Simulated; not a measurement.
**BH₃Br (doublet): correlated methods under varied settings at distance B1–H4 along a hydrogen transfer = 1.110 Å**

What do other methods and options give for BH₃Br (doublet) at this geometry, and how long do they take?

Computed with an electronic-structure code, Gaussian basis. Level: the settings change from run to run.

8 further runs of the same task are left out: 1 for a known fault of the program, 5 that didn't finish, 2 set aside as unsound or not needed.

## Step 1: The geometry

The geometry derives from fragments relaxed apart (PBE0/def2-TZVP) and kept rigid, so it is no stationary point. A hydrogen atom is moved between rigid fragments. No spin-orbit coupling is included. The filled d shell of Br may be among the frozen orbitals whatever the setting's name suggests; the logs give the count.

5 atoms, charge 0, spin multiplicity 2.

Atoms are counted from 1 here; the program's logs count them from 0.

Bond lengths: B1–H2 1.193 Å, B1–H3 1.193 Å, B1–H4 1.110 Å. Angles: H2–B1–H3 120.0°, H2–B1–H4 120.0°, H3–B1–H4 120.0°.

## Step 2: HF/6-31G

File in.yaml:

```yaml
crystal:
  periodic: [false, false, false]
  atoms:
    - {symbol: B, position_ang: [-3.014080, 0.000000, 0.000000]}
    - {symbol: H, position_ang: [-3.610813, 1.033571, 0.000000]}
    - {symbol: H, position_ang: [-3.610814, -1.033571, 0.000000]}
    - {symbol: H, position_ang: [-1.904080, 0.000000, 0.000000]}
    - {symbol: Br, position_ang: [0.522920, 0.000000, 0.000000]}
basis:
  gaussian: {orbitals: 6-31G}
magnetization: {spin_polarized: false, initial_magnetization: 1}
hamiltonian: {xc: hf}
output: {forces: true, orbitals: {seedname: orbitals}}
```

Command:

```sh
> dft run in.yaml --threads 1 --pin off --events-out ev --progress --plain --max-ram 2393MiB
```

Output:

```text
Functional definition: HF
  name "HF"
  cite "Fock, Z. Phys. 61, 126 (1930) doi:10.1007/BF01340294"
  parent pbe
  exchange = exact_x
  correlation = 0
484 factors; integrals over basis functions are off by at most 8.0e-4 eV
mean field evaluation 1: about -70704.1879 eV, gradient 1.2e1 eV
mean field evaluation 2: about -70704.1851 eV, gradient 1.2e1 eV
mean field evaluation 4: about -70706.2525 eV, gradient 2.5e0 eV
mean field evaluation 8: about -70706.3039 eV, gradient 1.1e-1 eV
mean field evaluation 16: about -70705.9943 eV, gradient 6.3e0 eV
mean field evaluation 32: about -70705.9843 eV, gradient 6.3e0 eV
mean field evaluation 64: about -70706.0823 eV, gradient 1.1e-1 eV
mean field -70706.30400280 eV, -2598.4087456487 hartree, gradient 1.3e-5 eV, S^2 0.750000; 3 other end points of the search recorded, 0 dependent functions left out
the calculation of the forces begins
reference -70706.30400280 eV, -2598.4087456487 hartree; 22, 21 occupied and 22, 23 virtual orbitals, 484 factors
Total energy: -70706.30400280 eV, -2598.4087456487 hartree
Atom 0 at    -3.014080     0.000000     0.000000 Å, force    -2.711273     0.000000    -0.000000 eV/Å
Atom 1 at    -3.610813     1.033571     0.000000 Å, force     0.098389    -0.184770    -0.000000 eV/Å
Atom 2 at    -3.610814    -1.033571     0.000000 Å, force     0.098389     0.184770    -0.000000 eV/Å
Atom 3 at    -1.904080     0.000000     0.000000 Å, force     2.130833    -0.000000     0.000000 eV/Å
Atom 4 at     0.522920     0.000000     0.000000 Å, force     0.383662    -0.000000     0.000000 eV/Å
Dipole moment:    -0.056097     0.000000    -0.000000 e Å
```

Wall time 0.69 s (1 thread of Intel Xeon 6975P-C, shared host).

## Step 3: HF/6-31G

in.yaml, as its differences from that of step 2:

```diff
@@ -12,2 +12,3 @@
 hamiltonian: {xc: hf}
+scf: {lower_state_search: light}
 output: {forces: true, orbitals: {seedname: orbitals}}
```

Launched as before.

Output:

```text
Functional definition: HF
  name "HF"
  cite "Fock, Z. Phys. 61, 126 (1930) doi:10.1007/BF01340294"
  parent pbe
  exchange = exact_x
  correlation = 0
484 factors; integrals over basis functions are off by at most 8.0e-4 eV
mean field evaluation 1: about -70704.1879 eV, gradient 1.2e1 eV
mean field evaluation 2: about -70704.1851 eV, gradient 1.2e1 eV
mean field evaluation 4: about -70706.2525 eV, gradient 2.5e0 eV
mean field evaluation 8: about -70706.3039 eV, gradient 1.1e-1 eV
mean field evaluation 16: about -70705.9943 eV, gradient 6.3e0 eV
mean field evaluation 32: about -70705.9843 eV, gradient 6.3e0 eV
mean field evaluation 64: about -70706.0823 eV, gradient 1.1e-1 eV
mean field -70706.30400280 eV, -2598.4087456487 hartree, gradient 1.3e-5 eV, S^2 0.750000; 3 other end points of the search recorded, 0 dependent functions left out
the calculation of the forces begins
reference -70706.30400280 eV, -2598.4087456487 hartree; 22, 21 occupied and 22, 23 virtual orbitals, 484 factors
Total energy: -70706.30400280 eV, -2598.4087456487 hartree
Atom 0 at    -3.014080     0.000000     0.000000 Å, force    -2.711273     0.000000    -0.000000 eV/Å
Atom 1 at    -3.610813     1.033571     0.000000 Å, force     0.098389    -0.184770    -0.000000 eV/Å
Atom 2 at    -3.610814    -1.033571     0.000000 Å, force     0.098389     0.184770    -0.000000 eV/Å
Atom 3 at    -1.904080     0.000000     0.000000 Å, force     2.130833    -0.000000     0.000000 eV/Å
Atom 4 at     0.522920     0.000000     0.000000 Å, force     0.383662    -0.000000     0.000000 eV/Å
Dipole moment:    -0.056097     0.000000    -0.000000 e Å
```

Run time: 0.69 s. Hardware: 1 thread of Intel Xeon 6975P-C, shared host.

## Step 4: CCSD(T) on UHF/cc-pVDZ

in.yaml, as its differences from that of step 3:

```diff
@@ -9,6 +9,5 @@
 basis:
-  gaussian: {orbitals: 6-31G}
-magnetization: {spin_polarized: false, initial_magnetization: 1}
-hamiltonian: {xc: hf}
-scf: {lower_state_search: light}
-output: {forces: true, orbitals: {seedname: orbitals}}
+  gaussian: {orbitals: cc-pVDZ}
+magnetization: {spin_polarized: true, initial_magnetization: 1}
+correlation: {method: ccsd_t, electrons: outside_noble_gas}
+scf: {omitted_lower_state_checks: [cluster_reference]}
```

Same command.

Output:

```text
Functional definition: HF
  name "HF"
  cite "Fock, Z. Phys. 61, 126 (1930) doi:10.1007/BF01340294"
  parent pbe
  exchange = exact_x
  correlation = 0
these checks for a lower state are left out or cut short: cluster_reference
574 factors; integrals over basis functions are off by at most 1.1e-3 eV
mean field evaluation 1: about -70713.9648 eV, gradient 9.7e0 eV
mean field evaluation 2: about -70713.9837 eV, gradient 9.7e0 eV
mean field evaluation 4: about -70715.5499 eV, gradient 1.5e0 eV
mean field evaluation 8: about -70715.6008 eV, gradient 8.5e-4 eV
mean field evaluation 16: about -70714.8503 eV, gradient 7.7e0 eV
mean field evaluation 32: about -70715.4105 eV, gradient 5.6e-1 eV
mean field evaluation 64: about -70715.3957 eV, gradient 2.1e-2 eV
mean field evaluation 96: about -70715.5991 eV, gradient 4.9e-2 eV
mean field evaluation 128: about -70715.6006 eV, gradient 1.1e-1 eV
mean field -70715.60075310 eV, -2598.7503949207 hartree, gradient 1.3e-6 eV, S^2 0.756230; 13 other end points of the search recorded, 0 dependent functions left out
15 core orbitals not correlated: weight in the atoms' cores, before any rotation towards them, 1.000 or more for the frozen orbitals, at most 0.000 for the correlated occupied ones
reference -70715.60075310 eV, -2598.7503949207 hartree; 7, 6 occupied and 34, 35 virtual orbitals, 574 factors
second order -5.09281405 eV of doubles, -0.00000000 eV of singles
cycle   1  -5.88570823 eV  change   -7.9e-1 eV  update   5.4e-2
cycle   2  -6.11163934 eV  change   -2.3e-1 eV  update   1.7e-2
cycle   3  -6.12142522 eV  change   -9.8e-3 eV  update   3.9e-3
cycle   4  -6.12091643 eV  change    5.1e-4 eV  update   1.4e-3
cycle   5  -6.12078323 eV  change    1.3e-4 eV  update   8.0e-4
cycle   6  -6.12072175 eV  change    6.1e-5 eV  update   2.4e-4
cycle   7  -6.12074327 eV  change   -2.2e-5 eV  update   7.6e-5
cycle   8  -6.12075749 eV  change   -1.4e-5 eV  update   3.2e-5
cycle   9  -6.12075281 eV  change    4.7e-6 eV  update   1.4e-5
perturbative correction -0.07073272 eV, -0.0025993793 hartree
Total energy: -70721.79223863 eV, -2598.9779278171 hartree
Checks for a lower state left out: cluster_reference
```

Wall time 2.9 s (1 thread of Intel Xeon 6975P-C, shared host).

From the report: ⟨S²⟩ of the determinant 0.756 (pure doublet: 0.75); correlation -6.1915 eV; T1 0.007; largest double amplitude 0.04.

## Step 5: CCSD(T) on UHF/cc-pVDZ

in.yaml, as its differences from that of step 4:

```diff
@@ -11,3 +11,3 @@
 magnetization: {spin_polarized: true, initial_magnetization: 1}
-correlation: {method: ccsd_t, electrons: outside_noble_gas}
-scf: {omitted_lower_state_checks: [cluster_reference]}
+correlation: {method: ccsd_t, electrons: valence, diis_vectors: 4}
+output: {forces: true}
```

Launched as before.

Output:

```text
Functional definition: HF
  name "HF"
  cite "Fock, Z. Phys. 61, 126 (1930) doi:10.1007/BF01340294"
  parent pbe
  exchange = exact_x
  correlation = 0
574 factors; integrals over basis functions are off by at most 1.1e-3 eV
mean field evaluation 1: about -70713.9648 eV, gradient 9.7e0 eV
mean field evaluation 2: about -70713.9837 eV, gradient 9.7e0 eV
mean field evaluation 4: about -70715.5499 eV, gradient 1.5e0 eV
mean field evaluation 8: about -70715.6008 eV, gradient 8.5e-4 eV
mean field evaluation 16: about -70715.5237 eV, gradient 1.5e0 eV
mean field evaluation 32: about -70715.3847 eV, gradient 6.1e-4 eV
mean field evaluation 64: about -70715.3729 eV, gradient 1.5e0 eV
mean field evaluation 96: about -70715.5990 eV, gradient 4.8e-2 eV
mean field evaluation 128: about -70715.4149 eV, gradient 1.5e0 eV
mean field evaluation 160: about -70715.3803 eV, gradient 7.0e-1 eV
mean field evaluation 192: about -70715.3958 eV, gradient 3.8e-6 eV
mean field evaluation 224: about -70715.6005 eV, gradient 1.1e-1 eV
mean field -70715.60075310 eV, -2598.7503949207 hartree, gradient 1.3e-6 eV, S^2 0.756230; 13 other end points of the search recorded, 0 dependent functions left out
determinant -70715.60075310 eV, -2598.7503949207 hartree, with singles and doubles -70722.02473606 eV, -2598.9864719402 hartree
determinant -70715.39577714 eV, -2598.7428621931 hartree, with singles and doubles -70721.81629720 eV, -2598.9788119531 hartree
determinant -70715.38473285 eV, -2598.7424563230 hartree, with singles and doubles -70721.80635006 eV, -2598.9784464027 hartree
determinant -70715.60075310 eV, -2598.7503949207 hartree, with singles and doubles -70722.02463871 eV, -2598.9864683624 hartree
determinant -70715.39577714 eV, -2598.7428621931 hartree, with singles and doubles -70721.81625911 eV, -2598.9788105536 hartree
determinant -70715.38473285 eV, -2598.7424563230 hartree, with singles and doubles -70721.80632705 eV, -2598.9784455571 hartree
10 core orbitals not correlated: weight in the atoms' cores, before any rotation towards them, 1.000 or more for the frozen orbitals, at most 0.000 for the correlated occupied ones
reference -70715.60075310 eV, -2598.7503949207 hartree; 12, 11 occupied and 34, 35 virtual orbitals, 574 factors
second order -5.43152190 eV of doubles, -0.00000000 eV of singles
cycle   1  -6.42389066 eV  change   -5.1e-6 eV  update   3.0e-6
cycle   2  -6.42389317 eV  change   -2.5e-6 eV  update   2.0e-6
cycle   3  -6.42389345 eV  change   -2.8e-7 eV  update   9.3e-7
cycle   4  -6.42389258 eV  change    8.7e-7 eV  update   2.4e-7
cycle   5  -6.42389246 eV  change    1.2e-7 eV  update   1.0e-7
perturbative correction -0.07979370 eV, -0.0029323643 hartree
the calculation of the forces begins
Total energy: -70722.10443925 eV, -2598.9894009785 hartree
Atom 0 at    -3.014080     0.000000     0.000000 Å, force    -2.790810     0.000000     0.000000 eV/Å
Atom 1 at    -3.610813     1.033571     0.000000 Å, force    -0.172748     0.317721    -0.000000 eV/Å
Atom 2 at    -3.610814    -1.033571     0.000000 Å, force    -0.172749    -0.317721    -0.000000 eV/Å
Atom 3 at    -1.904080     0.000000     0.000000 Å, force     2.918992    -0.000000    -0.000000 eV/Å
Atom 4 at     0.522920     0.000000     0.000000 Å, force     0.217315    -0.000000     0.000000 eV/Å
Dipole moment:    -0.063827     0.000000    -0.000000 e Å
```

Run time: 20 s. Hardware: 1 thread of Intel Xeon 6975P-C, shared host; peak memory 0.25 GiB.

From the report: ⟨S²⟩ of the determinant 0.756 (pure doublet: 0.75); correlation -6.5037 eV; T1 0.005; largest double amplitude 0.04.

## Step 6: The runs in one table

Where basis and cores are those of an earlier UCCSDT(Q)/cc-pVDZ run (-70721.8117 eV), and the state is the same kind, the miss against it is given.

| level | correlated | functions | energy (eV) | from UCCSDT(Q) (meV) | time |
| --- | --- | --- | --- | --- | --- |
| HF/6-31G |  | 44 | -70706.3040 |  | 0.69 s |
| HF/6-31G |  | 44 | -70706.3040 |  | 0.69 s |
| CCSD(T) on UHF/cc-pVDZ | outside noble gas | 56 | -70721.7922 | 19.5 | 2.9 s |
| CCSD(T) on UHF/cc-pVDZ | valence | 56 | -70722.1044 |  | 20 s |

## Step 7: Summary of results

```
quantity                         value
    runs                             4
quickest              HF/6-31G, 0.69 s
 slowest  CCSD(T) on UHF/cc-pVDZ, 20 s
```

**Reading.** Total energies in different bases, with other cores or another treatment of relativity can't be set against each other. 
